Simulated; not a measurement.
# C₉H₂₁FSi: single points with varied inputs

Aim: run C₉H₂₁FSi under a spread of inputs, and see what each costs and gives.

Computed with an electronic-structure code, Gaussian basis. Level: the settings change from run to run.

**1. The molecule**

An earlier PBE0-D4 in a triple-zeta def2 set relaxation fixed the geometry.

SMILES `CC(C)[Si](F)(C(C)C)C(C)C`, 32 atoms, charge 0, spin multiplicity 1.

Atoms are counted from 1 here; the program's logs count them from 0.

Bond lengths: C1–C2 1.527 Å, C1–H12 1.095 Å, C1–H13 1.094 Å, C1–H14 1.092 Å, C2–C3 1.527 Å, C2–Si4 1.881 Å, C2–H15 1.099 Å, C3–H16 1.094 Å, C3–H17 1.094 Å, C3–H18 1.095 Å, Si4–F5 1.619 Å, Si4–C6 1.882 Å, Si4–C9 1.887 Å, C6–C7 1.528 Å, C6–C8 1.528 Å, C6–H19 1.099 Å, C7–H20 1.093 Å, C7–H21 1.094 Å and more. Angles: C2–C1–H12 110.9°, C2–C1–H13 111.4°, C2–C1–H14 111.9°, H12–C1–H13 107.0°, H12–C1–H14 107.8°, H13–C1–H14 107.7°, C1–C2–C3 111.3°, C1–C2–Si4 111.9°, C1–C2–H15 107.6°, C3–C2–Si4 112.9°, C3–C2–H15 108.1°, Si4–C2–H15 104.7°, C2–C3–H16 112.5°, C2–C3–H17 111.3°, C2–C3–H18 110.9°, H16–C3–H17 107.6°, H16–C3–H18 107.4°, H17–C3–H18 106.9° and more.

**2. wB97X-V/pcseg-2**

Options: atoms shaken by 0.03 Å, the search for lower states set to off.

in.yaml

```yaml
crystal:
  periodic: [false, false, false]
  atoms:
    - {symbol: C, position_ang: [-2.384190, -0.360515, -1.844965]}
    - {symbol: C, position_ang: [-1.842648, 0.004740, -0.472419]}
    - {symbol: C, position_ang: [-2.315067, -1.102866, 0.563103]}
    - {symbol: Si, position_ang: [-0.127124, 0.383614, -0.387260]}
    - {symbol: F, position_ang: [0.156464, 1.542074, -1.450336]}
    - {symbol: C, position_ang: [0.407882, 1.060333, 1.303821]}
    - {symbol: C, position_ang: [-0.530459, 2.221432, 1.755712]}
    - {symbol: C, position_ang: [1.884348, 1.579354, 1.263919]}
    - {symbol: C, position_ang: [1.043923, -1.047328, -0.896901]}
    - {symbol: C, position_ang: [2.253607, -0.700125, -1.648144]}
    - {symbol: C, position_ang: [1.314385, -2.150416, 0.242296]}
    - {symbol: H, position_ang: [-3.429113, -0.465335, -1.873550]}
    - {symbol: H, position_ang: [-1.861026, -1.248202, -2.153773]}
    - {symbol: H, position_ang: [-2.065691, 0.377449, -2.566013]}
    - {symbol: H, position_ang: [-2.378016, 0.886716, -0.164884]}
    - {symbol: H, position_ang: [-2.089316, -0.796258, 1.558496]}
    - {symbol: H, position_ang: [-1.837108, -2.070098, 0.345261]}
    - {symbol: H, position_ang: [-3.441932, -1.221384, 0.553095]}
    - {symbol: H, position_ang: [0.360081, 0.293187, 2.020353]}
    - {symbol: H, position_ang: [-1.538499, 1.781012, 1.851360]}
    - {symbol: H, position_ang: [-0.522992, 3.005813, 1.018274]}
    - {symbol: H, position_ang: [-0.151248, 2.576677, 2.740181]}
    - {symbol: H, position_ang: [2.637198, 0.748519, 1.149733]}
    - {symbol: H, position_ang: [2.135616, 2.008046, 2.240231]}
    - {symbol: H, position_ang: [2.050700, 2.325065, 0.549054]}
    - {symbol: H, position_ang: [0.390974, -1.646236, -1.601178]}
    - {symbol: H, position_ang: [2.893731, -0.108289, -1.029591]}
    - {symbol: H, position_ang: [2.812284, -1.554373, -2.020116]}
    - {symbol: H, position_ang: [2.044386, -0.002157, -2.490002]}
    - {symbol: H, position_ang: [0.406142, -2.347847, 0.804827]}
    - {symbol: H, position_ang: [1.838473, -2.898042, -0.104143]}
    - {symbol: H, position_ang: [1.953264, -1.524488, 0.979923]}
basis:
  gaussian: {orbitals: pcseg-2}
hamiltonian: {xc: {name: wB97X-V}}
scf: {lower_state_search: off}
output: {forces: true}
```

The run is started by

```
$ dft run in.yaml --threads 11 --pin off --events-out ev --progress --plain --max-ram 110592MiB --backend cuda --devices 0, --max-vram 75GiB
```

Output (excerpt; [...] marks lines left out):

```text
Functional definition: wB97X-V
  name "wB97X-V"
  cite "Mardirossian & Head-Gordon, Phys. Chem. Chem. Phys. 16, 9904 (2014) doi:10.1039/C3CP54374A"
  cite "Becke, J. Chem. Phys. 107, 8554 (1997) doi:10.1063/1.475007"
  cite "Vydrov & Van Voorhis, J. Chem. Phys. 133, 244103 (2010) doi:10.1063/1.3521275"
[...]
      + integral(e_c_pw_opposite_spin*poly(b97_u_opposite, cos0, cos1)) + vv10(b, c)
[...]
2945 factors; their error is unknown
861 factors; integrals over basis functions are off by at most 4.6e-6 eV
[...]
mean field -20272.72310676 eV, -745.0088328282 hartree, gradient 6.2e-6 eV, S^2 0.000000; 0 other end points of the search recorded, 0 dependent functions left out
[...]
reference -20272.72310291 eV, -745.0088326866 hartree; 49, 49 occupied and 579, 579 virtual orbitals, 2945 factors
Total energy: -20272.72310291 eV, -745.0088326866 hartree
Atom 0 at    -2.384190    -0.360515    -1.844965 Å, force     2.201686     0.425624    -0.143888 eV/Å
Atom 1 at    -1.842648     0.004740    -0.472419 Å, force    -3.444613    -1.792470     0.892461 eV/Å
Atom 2 at    -2.315067    -1.102866     0.563103 Å, force    -0.704443     0.345741    -1.206849 eV/Å
Atom 3 at    -0.127124     0.383614    -0.387260 Å, force     3.536758    -0.372296     0.958581 eV/Å
Atom 4 at     0.156464     1.542074    -1.450336 Å, force     0.029458     0.642874    -0.522625 eV/Å
[...]
Atom 17 at    -3.441932    -1.221384     0.553095 Å, force     1.188010     0.036459    -0.311792 eV/Å
Atom 18 at     0.360081     0.293187     2.020353 Å, force    -0.125162    -1.249417     1.122447 eV/Å
Atom 19 at    -1.538499     1.781012     1.851360 Å, force     0.149623     0.625866     0.190348 eV/Å
Atom 20 at    -0.522992     3.005813     1.018274 Å, force    -0.116323     0.539478    -0.180900 eV/Å
Atom 21 at    -0.151248     2.576677     2.740181 Å, force    -0.544217     0.100987    -0.568189 eV/Å
Atom 22 at     2.637198     0.748519     1.149733 Å, force    -0.756324     0.702969    -0.238411 eV/Å
Atom 23 at     2.135616     2.008046     2.240231 Å, force    -0.106657     0.138321     0.048459 eV/Å
Atom 24 at     2.050700     2.325065     0.549054 Å, force     0.206786     1.085026    -1.355084 eV/Å
Atom 25 at     0.390974    -1.646236    -1.601178 Å, force     0.297820     0.598159     0.216370 eV/Å
Atom 26 at     2.893731    -0.108289    -1.029591 Å, force     0.918093     0.273888     0.584186 eV/Å
Atom 27 at     2.812284    -1.554373    -2.020116 Å, force     0.059746    -0.215908    -0.082882 eV/Å
Atom 28 at     2.044386    -0.002157    -2.490002 Å, force    -0.035625    -0.639028     0.229443 eV/Å
Atom 29 at     0.406142    -2.347847     0.804827 Å, force    -0.069314    -0.634265    -0.184880 eV/Å
Atom 30 at     1.838473    -2.898042    -0.104143 Å, force     2.495272    -4.311916    -1.748557 eV/Å
Atom 31 at     1.953264    -1.524488     0.979923 Å, force    -0.590138    -1.441461    -0.747334 eV/Å
Dipole moment:    -0.190168    -0.222669     0.204112 e Å
Checks for a lower state left out: stability, starts, cluster_reference, orbital_swaps, neighbouring_geometries, increment
```

It took 3.7 s on 1 × H100 with 11 threads of AMD EPYC 7R13, shared host; peak host memory 1.4 GiB.

Largest force 8.470 eV/Å, dipole 1.71 D.

**3. B2GP-PLYP/aug-pcseg-2**

Set apart from the defaults: coordinates scaled by 1.05, a grid of angular degree 23, relativity set to none.

in.yaml

```yaml
crystal:
  periodic: [false, false, false]
  atoms:
    - {symbol: C, position_ang: [-2.469731, -0.376628, -1.959108]}
    - {symbol: C, position_ang: [-2.000701, 0.006458, -0.474587]}
    - {symbol: C, position_ang: [-2.449423, -1.111468, 0.583263]}
    - {symbol: Si, position_ang: [-0.068917, 0.410497, -0.395131]}
    - {symbol: F, position_ang: [0.182056, 1.655259, -1.525604]}
    - {symbol: C, position_ang: [0.451431, 1.140031, 1.365948]}
    - {symbol: C, position_ang: [-0.538374, 2.314980, 1.829444]}
    - {symbol: C, position_ang: [1.973893, 1.647657, 1.375796]}
    - {symbol: C, position_ang: [1.038200, -1.129187, -0.967407]}
    - {symbol: C, position_ang: [2.373486, -0.690344, -1.740925]}
    - {symbol: C, position_ang: [1.373949, -2.124150, 0.246445]}
    - {symbol: H, position_ang: [-3.611187, -0.505705, -2.007374]}
    - {symbol: H, position_ang: [-2.004183, -1.369333, -2.302781]}
    - {symbol: H, position_ang: [-2.175710, 0.428342, -2.721406]}
    - {symbol: H, position_ang: [-2.518301, 0.997030, -0.189465]}
    - {symbol: H, position_ang: [-2.143253, -0.846579, 1.657790]}
    - {symbol: H, position_ang: [-1.986640, -2.132567, 0.332249]}
    - {symbol: H, position_ang: [-3.590590, -1.250038, 0.574237]}
    - {symbol: H, position_ang: [0.357421, 0.272308, 2.120327]}
    - {symbol: H, position_ang: [-1.622567, 1.955280, 1.935366]}
    - {symbol: H, position_ang: [-0.531891, 3.183512, 1.077634]}
    - {symbol: H, position_ang: [-0.214965, 2.741423, 2.846992]}
    - {symbol: H, position_ang: [2.716552, 0.801412, 1.157959]}
    - {symbol: H, position_ang: [2.247964, 2.091581, 2.400378]}
    - {symbol: H, position_ang: [2.142313, 2.467505, 0.589702]}
    - {symbol: H, position_ang: [0.379284, -1.705193, -1.719238]}
    - {symbol: H, position_ang: [3.096627, -0.127362, -1.049724]}
    - {symbol: H, position_ang: [2.931872, -1.613702, -2.138025]}
    - {symbol: H, position_ang: [2.146668, -0.003685, -2.629957]}
    - {symbol: H, position_ang: [0.432695, -2.486018, 0.794242]}
    - {symbol: H, position_ang: [1.930611, -3.055690, -0.132881]}
    - {symbol: H, position_ang: [2.050505, -1.619225, 1.024998]}
basis:
  gaussian: {orbitals: aug-pcseg-2, final_grid: {core_spheres: 8, valence_spheres: 7, degree: 23}}
hamiltonian: {xc: {name: B2GP-PLYP}, pseudopotentials: {relativity: none}}
```

Launched as before.

Output (excerpt; [...] marks lines left out):

```text
Functional definition: B2GP-PLYP
  name "B2GP-PLYP"
  cite "Karton, Tarnopolsky, Lamère, Schatz & Martin, J. Phys. Chem. A 112, 12868 (2008) doi:10.1021/jp801805p"
  cite "Becke, Phys. Rev. A 38, 3098 (1988) doi:10.1103/PhysRevA.38.3098"
  cite "Lee, Yang & Parr, Phys. Rev. B 37, 785 (1988) doi:10.1103/PhysRevB.37.785"
[...]
5833 factors; integrals over basis functions are off by at most 8.4e-4 eV
[...]
mean field -20236.67514237 eV, -743.6840945711 hartree, gradient 6.2e-6 eV, S^2 0.000000; 0 other end points of the search recorded, 1 dependent functions left out
15 core orbitals not correlated: weight in the atoms' cores, before any rotation towards them, 1.000 or more for the frozen orbitals, at most 0.000 for the correlated occupied ones
reference -20236.67537294 eV, -743.6841030445 hartree; 34, 34 occupied and 943, 943 virtual orbitals, 5833 factors
second order -62.07838299 eV of doubles, -0.00000000 eV of singles
Total energy: -20259.02359082 eV, -744.5053849033 hartree
```

Run time: 10 s. Hardware: 1 × H100 with 11 threads of AMD EPYC 7R13, shared host; peak host memory 18 GiB.

**4. wB97X-V/cc-pVDZ**

Set apart from the defaults: the search for lower states set to full.

in.yaml

```yaml
crystal:
  periodic: [false, false, false]
  atoms:
    - {symbol: C, position_ang: [-2.352125, -0.358693, -1.865817]}
    - {symbol: C, position_ang: [-1.905430, 0.006151, -0.451987]}
    - {symbol: C, position_ang: [-2.332784, -1.058541, 0.555489]}
    - {symbol: Si, position_ang: [-0.065635, 0.390949, -0.376315]}
    - {symbol: F, position_ang: [0.173387, 1.576437, -1.452957]}
    - {symbol: C, position_ang: [0.429934, 1.085744, 1.300903]}
    - {symbol: C, position_ang: [-0.512737, 2.204743, 1.742328]}
    - {symbol: C, position_ang: [1.879898, 1.569197, 1.310282]}
    - {symbol: C, position_ang: [0.988762, -1.075417, -0.921340]}
    - {symbol: C, position_ang: [2.260463, -0.657470, -1.658024]}
    - {symbol: C, position_ang: [1.308523, -2.023000, 0.234709]}
    - {symbol: H, position_ang: [-3.439225, -0.481624, -1.911784]}
    - {symbol: H, position_ang: [-1.908746, -1.304126, -2.193125]}
    - {symbol: H, position_ang: [-2.072105, 0.407945, -2.591816]}
    - {symbol: H, position_ang: [-2.398382, 0.949553, -0.180443]}
    - {symbol: H, position_ang: [-2.041193, -0.806265, 1.578848]}
    - {symbol: H, position_ang: [-1.892038, -2.031016, 0.316428]}
    - {symbol: H, position_ang: [-3.419610, -1.190512, 0.546892]}
    - {symbol: H, position_ang: [0.340401, 0.259341, 2.019359]}
    - {symbol: H, position_ang: [-1.545302, 1.862171, 1.843205]}
    - {symbol: H, position_ang: [-0.506563, 3.031916, 1.026318]}
    - {symbol: H, position_ang: [-0.204729, 2.610879, 2.711421]}
    - {symbol: H, position_ang: [2.587193, 0.763249, 1.102818]}
    - {symbol: H, position_ang: [2.140919, 1.991982, 2.286074]}
    - {symbol: H, position_ang: [2.040298, 2.350005, 0.561621]}
    - {symbol: H, position_ang: [0.361223, -1.623994, -1.637369]}
    - {symbol: H, position_ang: [2.949169, -0.121298, -0.999737]}
    - {symbol: H, position_ang: [2.792259, -1.536859, -2.036215]}
    - {symbol: H, position_ang: [2.044446, -0.003509, -2.504721]}
    - {symbol: H, position_ang: [0.412090, -2.367636, 0.756421]}
    - {symbol: H, position_ang: [1.838677, -2.910181, -0.126554]}
    - {symbol: H, position_ang: [1.952862, -1.542119, 0.976189]}
basis:
  gaussian: {orbitals: cc-pVDZ}
hamiltonian: {xc: {name: wB97X-V}}
scf: {lower_state_search: full}
output: {forces: true}
```

The run is started by

```
$ dft run in.yaml --threads 11 --pin off --events-out ev --progress --plain --max-ram 110592MiB --backend cpu
```

Output (excerpt; [...] marks lines left out):

```text
Functional definition: wB97X-V
  name "wB97X-V"
  cite "Mardirossian & Head-Gordon, Phys. Chem. Chem. Phys. 16, 9904 (2014) doi:10.1039/C3CP54374A"
  cite "Becke, J. Chem. Phys. 107, 8554 (1997) doi:10.1063/1.475007"
  cite "Vydrov & Van Voorhis, J. Chem. Phys. 133, 244103 (2010) doi:10.1063/1.3521275"
[...]
      + integral(e_c_pw_opposite_spin*poly(b97_u_opposite, cos0, cos1)) + vv10(b, c)
2391 factors; integrals over basis functions are off by at most 1.1e-3 eV
853 factors; integrals over basis functions are off by at most 3.8e-6 eV
[...]
mean field -20269.00723599 eV, -744.8722770961 hartree, gradient 3.5e-5 eV, S^2 0.000000; 0 other end points of the search recorded, 0 dependent functions left out
[...]
reference -20269.00723340 eV, -744.8722770008 hartree; 49, 49 occupied and 214, 214 virtual orbitals, 2391 factors
Total energy: -20269.00723340 eV, -744.8722770008 hartree
[...]
Atom 22 at     2.587193     0.763249     1.102818 Å, force     0.235970    -0.269023    -0.068870 eV/Å
Atom 23 at     2.140919     1.991982     2.286074 Å, force     0.089602     0.128838     0.293838 eV/Å
Atom 24 at     2.040298     2.350005     0.561621 Å, force     0.046493     0.257663    -0.261988 eV/Å
Atom 25 at     0.361223    -1.623994    -1.637369 Å, force    -0.184433    -0.161784    -0.213210 eV/Å
Atom 26 at     2.949169    -0.121298    -0.999737 Å, force     0.234206     0.184278     0.220995 eV/Å
Atom 27 at     2.792259    -1.536859    -2.036215 Å, force     0.170697    -0.264680    -0.116927 eV/Å
Atom 28 at     2.044446    -0.003509    -2.504721 Å, force    -0.078844     0.221445    -0.273511 eV/Å
Atom 29 at     0.412090    -2.367636     0.756421 Å, force    -0.298779    -0.117953     0.175738 eV/Å
Atom 30 at     1.838677    -2.910181    -0.126554 Å, force     0.163302    -0.279372    -0.102413 eV/Å
Atom 31 at     1.952862    -1.542119     0.976189 Å, force     0.221008     0.160224     0.253999 eV/Å
Dipole moment:    -0.069145    -0.242776     0.224165 e Å
```

Run time: 9 s. Hardware: 11 threads of AMD EPYC 7R13, shared host; peak memory 1.6 GiB.

Largest force 1.723 eV/Å, dipole 1.62 D.

**5. B2GP-PLYP/ANO-RCC-VTZP**

Set apart from the defaults: atoms shaken by 0.08 Å.

in.yaml

```yaml
crystal:
  periodic: [false, false, false]
  atoms:
    - {symbol: C, position_ang: [-2.254241, -0.485817, -1.849173]}
    - {symbol: C, position_ang: [-1.940735, 0.148914, -0.640230]}
    - {symbol: C, position_ang: [-2.400223, -1.103779, 0.496819]}
    - {symbol: Si, position_ang: [-0.034555, 0.504854, -0.333919]}
    - {symbol: F, position_ang: [0.156665, 1.559617, -1.448464]}
    - {symbol: C, position_ang: [0.349881, 1.171389, 1.207876]}
    - {symbol: C, position_ang: [-0.610016, 2.115591, 1.702436]}
    - {symbol: C, position_ang: [1.842207, 1.659912, 1.291968]}
    - {symbol: C, position_ang: [1.006104, -1.159209, -0.936182]}
    - {symbol: C, position_ang: [2.312931, -0.685259, -1.818812]}
    - {symbol: C, position_ang: [1.406913, -1.944593, 0.319595]}
    - {symbol: H, position_ang: [-3.539901, -0.418041, -1.868183]}
    - {symbol: H, position_ang: [-1.764394, -1.379904, -2.184708]}
    - {symbol: H, position_ang: [-2.269661, 0.394673, -2.583169]}
    - {symbol: H, position_ang: [-2.351068, 0.932238, -0.195722]}
    - {symbol: H, position_ang: [-2.021256, -0.821844, 1.624292]}
    - {symbol: H, position_ang: [-1.973110, -2.078694, 0.309379]}
    - {symbol: H, position_ang: [-3.428242, -1.171873, 0.479235]}
    - {symbol: H, position_ang: [0.452755, 0.106837, 1.922173]}
    - {symbol: H, position_ang: [-1.543136, 1.857324, 1.871410]}
    - {symbol: H, position_ang: [-0.492017, 2.976448, 1.151203]}
    - {symbol: H, position_ang: [-0.178366, 2.664213, 2.913776]}
    - {symbol: H, position_ang: [2.437291, 0.889611, 1.064502]}
    - {symbol: H, position_ang: [2.100084, 1.818529, 2.357952]}
    - {symbol: H, position_ang: [2.118589, 2.266323, 0.495975]}
    - {symbol: H, position_ang: [0.388312, -1.715956, -1.537161]}
    - {symbol: H, position_ang: [2.943361, -0.144436, -1.045145]}
    - {symbol: H, position_ang: [2.791249, -1.537350, -1.978434]}
    - {symbol: H, position_ang: [2.036780, -0.239606, -2.409533]}
    - {symbol: H, position_ang: [0.370216, -2.367767, 0.751280]}
    - {symbol: H, position_ang: [1.796205, -2.853649, -0.163424]}
    - {symbol: H, position_ang: [2.109565, -1.532641, 1.115529]}
basis:
  gaussian: {orbitals: ANO-RCC-VTZP}
hamiltonian: {xc: {name: B2GP-PLYP}}
output: {forces: true}
```

The run is started by

```
$ dft run in.yaml --threads 11 --pin off --events-out ev --progress --plain --max-ram 110592MiB --backend cuda --devices 0, --max-vram 75GiB
```

Output:

```text
Functional definition: B2GP-PLYP
  name "B2GP-PLYP"
  cite "Karton, Tarnopolsky, Lamère, Schatz & Martin, J. Phys. Chem. A 112, 12868 (2008) doi:10.1021/jp801805p"
  cite "Becke, Phys. Rev. A 38, 3098 (1988) doi:10.1103/PhysRevA.38.3098"
  cite "Lee, Yang & Parr, Phys. Rev. B 37, 785 (1988) doi:10.1103/PhysRevB.37.785"
  parameter a = 0.65
  parameter c = 0.36
  exchange = (1 - a)*b88_x + a*exact_x
  correlation = (1 - c)*lyp_c + c*(mp2_os + mp2_ss)
3536 factors; integrals over basis functions are off by at most 1.1e-3 eV
mean field evaluation 1: about -20235.9334 eV, gradient 8.1e1 eV
mean field evaluation 2: about -20237.1311 eV, gradient 8.1e1 eV
mean field evaluation 4: about -20252.1017 eV, gradient 5.6e0 eV
mean field evaluation 8: about -20252.2250 eV, gradient 6.8e-1 eV
mean field evaluation 16: about -20252.2259 eV, gradient 4.1e-4 eV
mean field -20252.22587038 eV, -744.2555732848 hartree, gradient 1.0e-6 eV, S^2 0.000000; 0 other end points of the search recorded, 0 dependent functions left out
15 core orbitals not correlated: weight in the atoms' cores, before any rotation towards them, 1.000 or more for the frozen orbitals, at most 0.000 for the correlated occupied ones
reference -20252.22610723 eV, -744.2555819889 hartree; 34, 34 occupied and 579, 579 virtual orbitals, 3536 factors
second order -62.61586704 eV of doubles, -0.00000000 eV of singles
the calculation of the forces begins
Total energy: -20274.76781937 eV, -745.0839746305 hartree
Relativity: scalar
Atom 0 at    -2.254241    -0.485817    -1.849173 Å, force    -6.141122     4.108252    -4.331478 eV/Å
Atom 1 at    -1.940735     0.148914    -0.640230 Å, force     4.736728    -6.285558     5.663930 eV/Å
Atom 2 at    -2.400223    -1.103779     0.496819 Å, force     3.863755     2.895653     2.235695 eV/Å
Atom 3 at    -0.034555     0.504854    -0.333919 Å, force    -1.955881    -5.543565    -3.213558 eV/Å
Atom 4 at     0.156665     1.559617    -1.448464 Å, force     0.942543     2.441111    -2.117507 eV/Å
Atom 5 at     0.349881     1.171389     1.207876 Å, force     3.682202    -3.539977     4.514980 eV/Å
Atom 6 at    -0.610016     2.115591     1.702436 Å, force     4.800176     3.347736     5.133511 eV/Å
Atom 7 at     1.842207     1.659912     1.291968 Å, force    -2.740564    -0.092258     2.014657 eV/Å
Atom 8 at     1.006104    -1.159209    -0.936182 Å, force     2.210328     5.008619     2.193598 eV/Å
Atom 9 at     2.312931    -0.685259    -1.818812 Å, force     5.453112   -11.364809    23.305401 eV/Å
Atom 10 at     1.406913    -1.944593     0.319595 Å, force    -2.133358    -2.182114    -0.175880 eV/Å
Atom 11 at    -3.539901    -0.418041    -1.868183 Å, force     3.193833    -1.677519    -0.100466 eV/Å
Atom 12 at    -1.764394    -1.379904    -2.184708 Å, force    -0.172563    -0.131235     0.063450 eV/Å
Atom 13 at    -2.269661     0.394673    -2.583169 Å, force     1.015235    -1.649638    -0.215576 eV/Å
Atom 14 at    -2.351068     0.932238    -0.195722 Å, force    -2.758056     3.550095     0.595796 eV/Å
Atom 15 at    -2.021256    -0.821844     1.624292 Å, force    -1.142645    -0.634459    -2.660611 eV/Å
Atom 16 at    -1.973110    -2.078694     0.309379 Å, force     0.244123    -0.006823    -0.475252 eV/Å
Atom 17 at    -3.428242    -1.171873     0.479235 Å, force    -2.210655    -0.032463     0.019742 eV/Å
Atom 18 at     0.452755     0.106837     1.922173 Å, force    -0.841353     2.848216    -1.766521 eV/Å
Atom 19 at    -1.543136     1.857324     1.871410 Å, force    -4.342586    -1.374533     0.530838 eV/Å
Atom 20 at    -0.492017     2.976448     1.151203 Å, force    -0.439969     2.040104    -1.427641 eV/Å
Atom 21 at    -0.178366     2.664213     2.913776 Å, force    -1.335635    -1.865827    -3.337996 eV/Å
Atom 22 at     2.437291     0.889611     1.064502 Å, force     2.076158    -3.553928    -0.736072 eV/Å
Atom 23 at     2.100084     1.818529     2.357952 Å, force    -0.161395     1.147577    -0.917112 eV/Å
Atom 24 at     2.118589     2.266323     0.495975 Å, force     0.222808     2.502914    -0.552103 eV/Å
Atom 25 at     0.388312    -1.715956    -1.537161 Å, force    -1.436511    -1.438261    -1.249030 eV/Å
Atom 26 at     2.943361    -0.144436    -1.045145 Å, force    -0.630759    -0.228983    -1.379710 eV/Å
Atom 27 at     2.791249    -1.537350    -1.978434 Å, force     2.150395    -3.386352    -1.537959 eV/Å
Atom 28 at     2.036780    -0.239606    -2.409533 Å, force    -8.122290    14.355400   -19.483627 eV/Å
Atom 29 at     0.370216    -2.367767     0.751280 Å, force     2.489992     1.149052    -0.214261 eV/Å
Atom 30 at     1.796205    -2.853649    -0.163424 Å, force     0.652299    -0.045205     0.971783 eV/Å
Atom 31 at     2.109565    -1.532641     1.115529 Å, force    -1.168347    -0.361220    -1.351020 eV/Å
Dipole moment:     0.114561    -0.099500     0.201773 e Å
```

It took 20 s on 1 × H100 with 11 threads of AMD EPYC 7R13, shared host; peak host memory 9 GiB.

Largest force 26.496 eV/Å, dipole 1.21 D.

(Continued in part 2 of 2.)
